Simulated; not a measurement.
# Hf2Cu: response to strain, displacements and fields

Aim: for Hf2Cu, derive Grüneisen parameters and put it under pressure.

Program: an electronic-structure code. Level of theory: DFT LDA, scalar-relativistic, plane waves, PAW. These are calculated values, not measurements.

3 further runs of the same task are left out: 3 set aside as unsound or not needed.

## (1) Starting point

The structure is tetragonal, space group I4/mmm (No. 139). Conventional cell: a = 3.108 Å, b = 3.108 Å, c = 10.853 Å, α = 90.00°, β = 90.00°, γ = 90.00°. Hf (site symmetry 4mm) is surrounded by 4 Cu at 2.77 Å and 8 Hf at 3.01 to 3.11 Å. Around Cu (site symmetry 4/mmm) lie 8 Hf at 2.77 Å and 4 Cu at 3.11 Å.

Structure file:

```cif
data_structure
_symmetry_space_group_name_H-M 'I4/mmm'
_symmetry_Int_Tables_number 139
_cell_length_a 3.1083
_cell_length_b 3.1083
_cell_length_c 10.8534
_cell_angle_alpha 90.000
_cell_angle_beta 90.000
_cell_angle_gamma 90.000
_cell_volume 104.86
loop_
_atom_site_label
_atom_site_type_symbol
_atom_site_symmetry_multiplicity
_atom_site_Wyckoff_symbol
_atom_site_fract_x
_atom_site_fract_y
_atom_site_fract_z
_atom_site_occupancy
Hf1 Hf 4 e 0.00000 0.00000 0.34476 1
Cu1 Cu 2 a 0.00000 0.00000 0.00000 1
```

This cell was relaxed beforehand with the same method: volume 17.48 Å³/atom, gap on the mesh none (metal).

## (2) Phonons at Γ, at rest

Contents of input.yaml:

```yaml
crystal:
  lattice:
    - [-1.554171002, 1.554171002, 5.4267162096]
    - [1.554171002, -1.554171002, 5.4267162096]
    - [1.554171002, 1.554171002, -5.4267162096]
  atoms:
    - { symbol: Hf, position: [0.3447625208, 0.3447625208, 0.0] }
    - { symbol: Hf, position: [0.6552374792, 0.6552374792, 0.0] }
    - { symbol: Cu, position: [0.0, 0.0, 0.0] }
basis:
  ecutwfc: 420
kpoints:
  mp_grid: { grid: [18, 18, 18] }
hamiltonian:
  xc: lda
scf:
  occupations: { method: fermi_dirac, width: 0.15 }
output:
  eigenvalues: true
phonons:
  method: dfpt
  eigenvectors: true
```

Run with:

```sh
$ dft run input.yaml --threads 1 --pin off --max-ram 3072MiB --backend cpu --events-out ev --progress --plain --runs-dir out
```

The program printed:

```text
Warning: RAYON_NUM_THREADS=1 ignored (pool sized by the plan → 1); use --threads N
band count auto-derived: 44 (N_el = 71.0; filled up to band 36; 43 by the electrons, moments and atoms)
zone centre: on kpoints.mp_grid the ground state, and the responses unless they are solved on pairs of k-points, stand on 865 of the mesh's 5832 k-points, reduced under 4 symmetry operations, with k and −k counted as one. Each operation leaves every solved displacement unchanged or reverses it
Engine: dft, aarch64-unknown-linux-gnu
Pseudopotentials: kind: paw
Pseudopotential: Hf, paw, valence charge 26, recommended cutoff 420 eV (normal), Hf.paw
Pseudopotential: Cu, paw, valence charge 19, recommended cutoff 420 eV (normal), Cu.paw
Functional definition: SPW92
  exchange = slater_x
  correlation = pw_c
Crystal: 3 atoms, lattice volume = 52.432 Å³
Basis set: ecut = 420 eV, 1031 PW (Γ), exchange–correlation on 80×80×80 points (8 copies of the dense FFT grid, shifted against one another)
Bands: 44, of which v1, the nominal top of the filled ones, is band 36 counted from 1 (35 counted from 0)
Symmetry: 16 space group operations
k-points: 865 of 5832 (irreducible under 4 space group operations, time reversal used)
Non-local potential: Hf, projectors of the file, l = 0: 3, l = 1: 2, l = 2: 2, l = 3: 3
Non-local potential: Cu, projectors of the file, l = 0: 3, l = 1: 2, l = 2: 3, l = 3: 1
PAW form: soft (Blöchl's): semilocal exchange-correlation on the pseudo side does not see the compensation charge
PAW frozen core: Hf, regenerated for the run's functional, and the local potential with it (the file was generated under x = pbe(κ = 0.804, μ = 0.2195149727645171), c = pbe(β = 0.06672455060314922))
PAW frozen core: Cu, regenerated for the run's functional, and the local potential with it (the file was generated under x = pbe(κ = 0.804, μ = 0.2195149727645171), c = pbe(β = 0.06672455060314922))
PAW one-centre angular grid: Hf, 590 points (default); XC on 64 Gauss nodes
PAW one-centre angular grid: Cu, 590 points (default); XC on 64 Gauss nodes
Initial density: superposition of atomic densities (neutral atoms: chi_scale 0, normalization atom), corrected by the library's trained network
Initial wavefunctions: pseudopotential atomic-orbital guess
Functional: x = slater, c = lda
SCF iter   1: F=—  HF=-37509.978270 eV  |F-HF|=—  |Δ(HF+E_count)|=         —  Δρ=1.29e-2  dr2=6.22e-2  ethr=1.77e-3  ⟨swp⟩=5.2  Hψ=118505  notcnv=0
preconditioner: auto → Kerker (q_TF=auto, 2.870 Å⁻¹)  [metal: Δε(μ)=0.000 eV  Ē_g=16.420 eV  σ=0.150 eV  W_gap=0.00  n_scr=24 (ndim 8)  ℏωp=39.4 eV  f_vac=0.000  D(μ)=1.62/eV (n_scr^D=12)]
SCF iter   2: F=—  HF=-37509.970211 eV  |F-HF|=—  |Δ(HF+E_count)|=   8.06e-3  Δρ=3.59e-3  dr2=7.05e-3  ethr=8.76e-5  ⟨swp⟩=2.0  Hψ=51197  notcnv=0
SCF iter   3: F=—  HF=-37509.969432 eV  |F-HF|=—  |Δ(HF+E_count)|=   7.79e-4  Δρ=2.58e-3  dr2=4.39e-3  ethr=9.93e-6  ⟨swp⟩=1.6  Hψ=41470  notcnv=0
SCF iter   4: F=—  HF=-37509.968838 eV  |F-HF|=—  |Δ(HF+E_count)|=   5.94e-4  Δρ=3.83e-4  dr2=1.43e-4  ethr=6.18e-6  ⟨swp⟩=2.0  Hψ=43918  notcnv=0  defer=2
SCF iter   5: F=—  HF=-37509.968835 eV  |F-HF|=—  |Δ(HF+E_count)|=   3.29e-6  Δρ=2.43e-4  dr2=2.74e-5  ethr=2.01e-7  ⟨swp⟩=2.1  Hψ=64641  notcnv=0  defer=2
SCF iter   6: F=—  HF=-37509.968799 eV  |F-HF|=—  |Δ(HF+E_count)|=   3.61e-5  Δρ=9.88e-5  dr2=3.66e-6  ethr=3.86e-8  ⟨swp⟩=2.0  Hψ=66129  notcnv=0  defer=2
SCF iter   7: F=—  HF=-37509.968800 eV  |F-HF|=—  |Δ(HF+E_count)|=   1.04e-6  Δρ=2.53e-5  dr2=4.28e-7  ethr=5.16e-9  ⟨swp⟩=2.1  Hψ=67145  notcnv=0  defer=2
SCF iter   8: F=—  HF=-37509.968800 eV  |F-HF|=—  |Δ(HF+E_count)|=   1.58e-8  Δρ=9.59e-6  dr2=7.22e-8  ethr=6.03e-10  ⟨swp⟩=2.1  Hψ=65195  notcnv=0  defer=2
SCF iter   9: F=—  HF=-37509.968800 eV  |F-HF|=—  |Δ(HF+E_count)|=   1.27e-8  Δρ=1.62e-6  dr2=2.22e-9  ethr=1.02e-10  ⟨swp⟩=2.1  Hψ=50093  notcnv=0  defer=2
SCF iter  10: F=—  HF=-37509.968800 eV  |F-HF|=—  |Δ(HF+E_count)|=  4.44e-10  Δρ=4.93e-7  dr2=1.12e-10  ethr=3.12e-12  ⟨swp⟩=2.5  Hψ=69396  notcnv=0  defer=2
SCF iter  11: F=—  HF=-37509.968800 eV  |F-HF|=—  |Δ(HF+E_count)|=  4.37e-11  Δρ=4.73e-7  dr2=8.07e-11  ethr=1.00e-12  ⟨swp⟩=2.9  Hψ=71967  notcnv=0
SCF iter  12: F=-37509.968800 eV  HF=-37509.968800 eV  |F-HF|=1.46e-11  |Δ(HF+E_count)|=  1.46e-11  Δρ=5.87e-8  dr2=1.39e-12  ethr=1.00e-12  ⟨swp⟩=6.6  Hψ=212874  notcnv=0
SCF 1 converged in 12 iterations: F = -37509.968800 eV  dr2 = 1.39e-12
DFPT response loops at Γ: preconditioner auto → Kerker (q_TF=auto, 2.870 Å⁻¹) (partly filled bands, converged f_vac=0.000); β = 1.00, the filter's whole step (`scf.mixing.beta` (0.50) is not read by the response loops under this deck's `scf.mixing.preconditioner`; to damp them name `kerker` or `kerker_dos`, under which they read `scf.mixing.beta`, and type it under 1.00, their step now; both keys bind the ground state too); Broyden in place of MSR1
the response loops of the zone centre start from zero, take more passes and end by a threshold: the memory limit or budget leaves too little room for the subspace of the ground state's own states beside the solves, or none could be made (phonons.method)
```

Wall time 15 min (1 thread of Arm Neoverse V1, shared host).

The run hit its time limit, so its numbers aren't used.

(Part 1 of 3 ends here.)
